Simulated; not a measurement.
# KLuS2: from bands to localised orbitals, part 4 of 4

Where do the localised orbitals of KLuS2 sit, how far are they spread, and how do the settings change that? The runs, in order: PBE, anion s p, 6×6×6; PBE, anion s p, 4×4×4; PBE, anion s p, 8×8×8; PBE, anion p, 6×6×6; PBE, metal d and anion p, 6×6×6; PBE, metal d and anion p, disentangled, 6×6×6; PBE, metal d, 6×6×6; r2SCAN, anion s p, 6×6×6; r2SCAN, metal d and anion p, disentangled, 6×6×6; r2SCAN, anion p, 6×6×6 (level, trial orbitals, Wannier mesh).

Plane waves, PAW; no spin-orbit coupling unless a run is so named. The steps go on from the part before.

## 9. r2SCAN, anion s p, 6×6×6

Contents of input.yaml:

```yaml
crystal:
  lattice:
    - [1.9757148944, 1.1406795261, 7.2995236262]
    - [-1.9757148944, 1.1406795261, 7.2995236262]
    - [0.0, -2.2813590523, 7.2995236262]
  atoms:
    - { symbol: K, position: [0.0, 0.0, 0.0] }
    - { symbol: Lu, position: [0.5, 0.5, 0.5] }
    - { symbol: S, position: [0.2330958878, 0.2330958878, 0.2330958878] }
    - { symbol: S, position: [0.7669041122, 0.7669041122, 0.7669041122] }
kpoints:
  mp_grid: { grid: [6, 6, 6] }
  band_path:
    path:
      - [[0.0, 0.0, 0.0], [0.5, 0.5, 0.5], [0.8170536108665, 0.1829463891335, 0.5]]
      - [[0.5, -0.1829463891335, 0.1829463891335], [0.5, 1.126773455309e-16, 8.872198781458e-17], [0.0, 0.0, 0.0], [0.3414731945667, -0.3414731945667, -8.830350764631e-18]]
      - [[0.6585268054333, -1.068038013139e-16, 0.3414731945667], [0.5, -1.854557782739e-16, 0.5], [0.0, 0.0, 0.0]]
    npoints: 10
hamiltonian:
  xc: r2scan
scf:
  occupations: { method: fixed }
  n_extra_bands: 6
output:
  forces: false
  stress: false
  eigenvalues: true
  wannier:
    kmesh: [6, 6, 6]
    projections: [{ species: S, l: s, shell: 3 }, { species: S, l: p, shell: 3 }]
    minimise: true
    write_hr: true
    conv_tol: 1.0e-08
    max_iter: 3000
```

On the command line:

```sh
> dft run input.yaml --threads 4 --pin off --max-ram 3686MiB --backend cpu --events-out ev --progress --plain --runs-dir out
```

What it wrote, shortened:

```text
Warning: RAYON_NUM_THREADS=4 ignored (pool sized by the plan → 4); use --threads N
[...]
Lu: projections on atomic orbitals take those of the free atom [Kr 4d10] 4f14 5s2 5p6 5d1 6s2, of charge +0.00 (hamiltonian.pseudopotentials.projection_atoms); the dataset's partial waves leave at most 5.1e-5 of an orbital's norm unspanned inside its sphere
scf.n_extra_bands = 6 over 23 filled bands (N_el = 46.0): the run solves 29 bands
[...]
Pseudopotentials: kind: paw
[...]
SCF converged after 7 iterations
Free energy (F): -18106.383203 eV
[...]
E sigma→0 (E₀):  -18106.383203 eV
Fermi energy:    6.761806 eV
[...]
--- Band table (eV; the first three rows and the last of 32) ---
[...]
Wannier search: line search 1 of at most 3000: gauge-dependent spread (as the search counts it) 3.6960037 Å², largest recent change 4.6e-1 Å² and fall left 6.2e-2 Å² against conv_tol 1.0e-8 Å², 0 stops escaped
```

Wall time 9.4 s (4 threads of Arm Neoverse V1, shared host); peak memory 0.7 GiB.

wannier.win names the bands that the functions span: 9-10, combinations of 11-23 (counted from 1; 23 are filled). Combinations are drawn from entangled bands, so such a model needn't follow any one band.

The head of wannier.spreads.toml:

```toml
omega_i_ang2 = 14.464305646872617
omega_d_ang2 = 0.004971293348692998
omega_od_ang2 = 1.7974340271319722
omega_total_ang2 = 16.266710967353283
least_projectability = 0.7631113627541803
b_vectors_match_mmn = true
n_iter = 32
converged = true
rejected_fitted_steps = 1
```

The functions (centres in Å, on-site energies from the top of the filled bands):

| n | x | y | z | spread (Å²) | on-site (eV) | nearest atoms | distance (Å) |
| --- | --- | --- | --- | --- | --- | --- | --- |
| 1 | 0.000 | 0.000 | 5.641 | 1.962 | -4.844 | S3 | 0.54 |
| 2 | 0.000 | 0.000 | 16.257 | 1.962 | -4.844 | S4 | 0.54 |
| 3 | -0.436 | -0.252 | 4.824 | 2.057 | -3.917 | S3 | 0.58 |
| 4 | 0.436 | -0.252 | 4.824 | 2.057 | -3.917 | S3 | 0.58 |
| 5 | 0.000 | 0.504 | 4.824 | 2.057 | -3.917 | S3 | 0.58 |
| 6 | -0.436 | 0.252 | 17.074 | 2.057 | -3.917 | S4 | 0.58 |
| 7 | 0.436 | 0.252 | 17.074 | 2.057 | -3.917 | S4 | 0.58 |
| 8 | 0.000 | -0.504 | 17.074 | 2.057 | -3.917 | S4 | 0.58 |

Along the path each interpolated band stays within 0.00, 0.00, 0.03, 0.01, 0.02, 0.02, 0.01, 0.01 eV of the nearest computed level, from the lowest band up.

## 10. r2SCAN, metal d and anion p, disentangled, 6×6×6

Edit input.yaml of step 9 so:

```diff
@@ -22,3 +22,3 @@
   occupations: { method: fixed }
-  n_extra_bands: 6
+  n_extra_bands: 11
 output:
@@ -29,3 +29,3 @@
     kmesh: [6, 6, 6]
-    projections: [{ species: S, l: s, shell: 3 }, { species: S, l: p, shell: 3 }]
+    projections: [{ species: Lu, l: d, shell: 5 }, { species: S, l: p, shell: 3 }]
     minimise: true
@@ -34 +34,2 @@
     max_iter: 3000
+    disentanglement: { window: [-3.24, 18.46], frozen_window: [3.76, 10.46] }
```

On the command line:

```sh
> dft run input.yaml --threads 4 --pin off --max-ram 3686MiB --backend cpu --events-out ev --progress --plain --runs-dir out
```

What it wrote, shortened:

```text
Warning: RAYON_NUM_THREADS=4 ignored (pool sized by the plan → 4); use --threads N
[...]
Lu: projections on atomic orbitals take those of the free atom [Kr 4d10] 4f14 5s2 5p6 5d1 6s2, of charge +0.00 (hamiltonian.pseudopotentials.projection_atoms); the dataset's partial waves leave at most 5.1e-5 of an orbital's norm unspanned inside its sphere
scf.n_extra_bands = 11 over 23 filled bands (N_el = 46.0): the run solves 34 bands
[...]
[... 1 set-up line as earlier in the session ...]
Pseudopotential: K, paw, valence charge 9, recommended cutoff 500 eV (meta_gga), K.paw
[...]
SCF converged after 7 iterations
Free energy (F): -18106.383203 eV
[...]
E sigma→0 (E₀):  -18106.383203 eV
Fermi energy:    6.761803 eV
[...]
--- Band table (eV; the first three rows and the last of 32) ---
[...]
Wannier search: line search 1 of at most 3000: gauge-dependent spread (as the search counts it) 1.5355814 Å², largest recent change 6.6e-1 Å² and fall left 4.7e-4 Å² against conv_tol 1.0e-8 Å², 0 stops escaped
WARN: <dir> 632 periodic images of 584 elements of H(R) lie 4.88e-4 to 1.95e-3 Å beyond their element's nearest image, near the 9.77e-4 Å window within which an element is shared among its images; whether they share it moves the interpolated H(k) by 4.2e-3 eV (Frobenius norm, root mean [...]
```

It took 20 s on 4 threads of Arm Neoverse V1, shared host; peak memory 0.87 GiB.

The windows are typed on the program's own energy scale, on which the last band filled by count tops at 6.76 eV.

The head of wannier.spreads.toml:

```toml
omega_i_ang2 = 26.377644608675027
omega_d_ang2 = 0.006085345121959655
omega_od_ang2 = 1.4835351915731143
omega_total_ang2 = 27.8672651453701
least_projectability = 0.3737909816823289
b_vectors_match_mmn = true
n_iter = 59
converged = true
rejected_fitted_steps = 0
dis_converged = true
dis_n_iter = 259
dis_n_moved = 0
dis_level_miss = 0.004163366766040382
```

The functions (centres in Å, on-site energies from the top of the filled bands):

| n | x | y | z | spread (Å²) | on-site (eV) | nearest atoms | distance (Å) |
| --- | --- | --- | --- | --- | --- | --- | --- |
| 1 | 0.000 | 0.000 | 10.949 | 3.065 | 4.342 | Lu2 | 0.00 |
| 2 | 0.000 | 0.000 | 10.949 | 2.870 | 5.898 | Lu2 | 0.00 |
| 3 | 0.000 | 0.000 | 10.949 | 2.870 | 5.898 | Lu2 | 0.00 |
| 4 | 0.000 | 0.000 | 10.949 | 3.065 | 4.342 | Lu2 | 0.00 |
| 5 | 0.000 | 0.000 | 10.949 | 3.066 | 4.342 | Lu2 | 0.00 |
| 6 | 0.001 | 0.001 | 5.206 | 2.169 | -1.051 | S3 | 0.10 |
| 7 | 0.008 | -0.016 | 5.084 | 2.148 | -0.958 | S3 | 0.03 |
| 8 | -0.009 | 0.016 | 5.084 | 2.148 | -0.958 | S3 | 0.03 |
| 9 | -0.001 | -0.001 | 16.692 | 2.169 | -1.051 | S4 | 0.10 |
| 10 | -0.008 | 0.016 | 16.815 | 2.148 | -0.958 | S4 | 0.03 |
| 11 | 0.009 | -0.016 | 16.815 | 2.148 | -0.958 | S4 | 0.03 |

Along the path each interpolated band stays within 0.05, 0.01, 0.01, 0.00, 0.01, 0.01, 0.20, 0.38, 0.51, 0.49, 0.63 eV of the nearest computed level, from the lowest band up; bands outside the frozen window needn't match, and between the mesh's points a coarse mesh lets the others stray too.

## 11. r2SCAN, anion p, 6×6×6

Edit input.yaml of step 10 so:

```diff
@@ -22,3 +22,3 @@
   occupations: { method: fixed }
-  n_extra_bands: 11
+  n_extra_bands: 6
 output:
@@ -29,3 +29,3 @@
     kmesh: [6, 6, 6]
-    projections: [{ species: Lu, l: d, shell: 5 }, { species: S, l: p, shell: 3 }]
+    projections: [{ species: S, l: p, shell: 3 }]
     minimise: true
@@ -34,2 +34 @@
     max_iter: 3000
-    disentanglement: { window: [-3.24, 18.46], frozen_window: [3.76, 10.46] }
```

On the command line:

```sh
> dft run input.yaml --threads 4 --pin off --max-ram 3686MiB --backend cpu --events-out ev --progress --plain --runs-dir out
```

What it wrote, shortened:

```text
Warning: RAYON_NUM_THREADS=4 ignored (pool sized by the plan → 4); use --threads N
[...]
Lu: projections on atomic orbitals take those of the free atom [Kr 4d10] 4f14 5s2 5p6 5d1 6s2, of charge +0.00 (hamiltonian.pseudopotentials.projection_atoms); the dataset's partial waves leave at most 5.1e-5 of an orbital's norm unspanned inside its sphere
scf.n_extra_bands = 6 over 23 filled bands (N_el = 46.0): the run solves 29 bands
[...]
[... 2 set-up lines as earlier in the session ...]
[...]
SCF converged after 7 iterations
Free energy (F): -18106.383203 eV
[...]
E sigma→0 (E₀):  -18106.383203 eV
Fermi energy:    6.761806 eV
[...]
--- Band table (eV; the first three rows and the last of 32) ---
[...]
Wannier search: line search 1 of at most 3000: gauge-dependent spread (as the search counts it) 0.1854787 Å², largest recent change 8.1e-3 Å² and fall left 6.3e-6 Å² against conv_tol 1.0e-8 Å², 0 stops escaped
WARN: <dir> 32 periodic images of 32 elements of H(R) lie 4.88e-4 to 1.95e-3 Å beyond their element's nearest image, near the 9.77e-4 Å window within which an element is shared among its images; whether they share it moves the interpolated H(k) by 1.0e-2 eV (Frobenius norm, root mean [...]
```

Run time: 9 s. Hardware: 4 threads of Arm Neoverse V1, shared host; peak memory 0.7 GiB.

wannier.win names the bands that the functions span: combinations of 11-23 (counted from 1; 23 are filled). Combinations are drawn from entangled bands, so such a model needn't follow any one band.

The head of wannier.spreads.toml:

```toml
omega_i_ang2 = 14.873014230952236
omega_d_ang2 = 0.008253138928714182
omega_od_ang2 = 0.17690038027749044
omega_total_ang2 = 15.058167750158441
least_projectability = 0.8111045817297197
b_vectors_match_mmn = true
n_iter = 31
converged = true
rejected_fitted_steps = 1
```

The functions (centres in Å, on-site energies from the top of the filled bands):

| n | x | y | z | spread (Å²) | on-site (eV) | nearest atoms | distance (Å) |
| --- | --- | --- | --- | --- | --- | --- | --- |
| 1 | -0.005 | -0.002 | 5.051 | 2.395 | -1.695 | S3 | 0.05 |
| 2 | 0.033 | -0.048 | 4.953 | 2.567 | -1.762 | S3 | 0.16 |
| 3 | -0.028 | 0.051 | 4.953 | 2.567 | -1.762 | S3 | 0.16 |
| 4 | -0.004 | 0.002 | 16.848 | 2.395 | -1.695 | S4 | 0.05 |
| 5 | 0.033 | 0.048 | 16.946 | 2.567 | -1.762 | S4 | 0.16 |
| 6 | -0.027 | -0.051 | 16.946 | 2.567 | -1.762 | S4 | 0.16 |

Along the path each interpolated band stays within 0.03, 0.01, 0.01, 0.01, 0.01, 0.01 eV of the nearest computed level, from the lowest band up.

## 12. All runs side by side

| run | functions | total spread (Å²) | invariant part (Å²) | mean spread (Å²) | largest miss of a band (eV) | time |
| --- | --- | --- | --- | --- | --- | --- |
| PBE, anion s p, 6×6×6 | 8 | 15.763 | 13.977 | 1.970 | 0.02 | 5.1 s |
| PBE, anion s p, 4×4×4 | 8 | 14.506 | 12.721 | 1.813 | 0.10 | 3.7 s |
| PBE, anion s p, 8×8×8 | 8 | 16.395 | 14.616 | 2.049 | 0.02 | 7.6 s |
| PBE, anion p, 6×6×6 | 6 | 14.798 | 14.623 | 2.466 | 0.03 | 5 s |
| PBE, metal d and anion p, 6×6×6 | 11 | 47.551 | 43.661 | 4.323 | 1.21 | 8.8 s |
| PBE, metal d and anion p, disentangled, 6×6×6 | 11 | 27.582 | 26.103 | 2.507 | 0.60 | 13 s |
| PBE, metal d, 6×6×6 | 5 | 44.239 | 42.485 | 8.848 | 1.17 | 11 s |
| r2SCAN, anion s p, 6×6×6 | 8 | 16.267 | 14.464 | 2.033 | 0.03 | 9.4 s |
| r2SCAN, metal d and anion p, disentangled, 6×6×6 | 11 | 27.867 | 26.378 | 2.533 | 0.63 | 20 s |
| r2SCAN, anion p, 6×6×6 | 6 | 15.058 | 14.873 | 2.510 | 0.03 | 9 s |

## 13. What came out

The summary covers parts 1 to 4.

| quantity | value |
| --- | --- |
| total spread, PBE, anion s p, 6×6×6 | 15.76 Å² over 8 functions |
| total spread, PBE, anion s p, 4×4×4 | 14.51 Å² over 8 functions |
| total spread, PBE, anion s p, 8×8×8 | 16.39 Å² over 8 functions |
| total spread, PBE, anion p, 6×6×6 | 14.80 Å² over 6 functions |
| total spread, PBE, metal d and anion p, 6×6×6 | 47.55 Å² over 11 functions |
| total spread, PBE, metal d and anion p, disentangled, 6×6×6 | 27.58 Å² over 11 functions |
| total spread, PBE, metal d, 6×6×6 | 44.24 Å² over 5 functions |
| total spread, r2SCAN, anion s p, 6×6×6 | 16.27 Å² over 8 functions |
| total spread, r2SCAN, metal d and anion p, disentangled, 6×6×6 | 27.87 Å² over 11 functions |
| total spread, r2SCAN, anion p, 6×6×6 | 15.06 Å² over 6 functions |
| centres of the first set | 0.52 to 0.58 Å from the nearest atom |

In words: With PBE, anion s p, 6×6×6 the 8 functions move off the atoms, with a mean spread of 1.97 Å²; 89 % of the total is gauge invariant. The total spread goes from 14.51 Å² on 4×4×4 to 16.39 Å² on 8×8×8: finite differences in k understate it on coarse meshes, while the largest miss of a band goes from 0.10 to 0.02 eV. On one set and mesh the functional gives 15.76 (PBE), 16.27 (r2SCAN) Å². The disentangled models miss some band by up to 0.6 eV, which may lie outside their frozen windows.
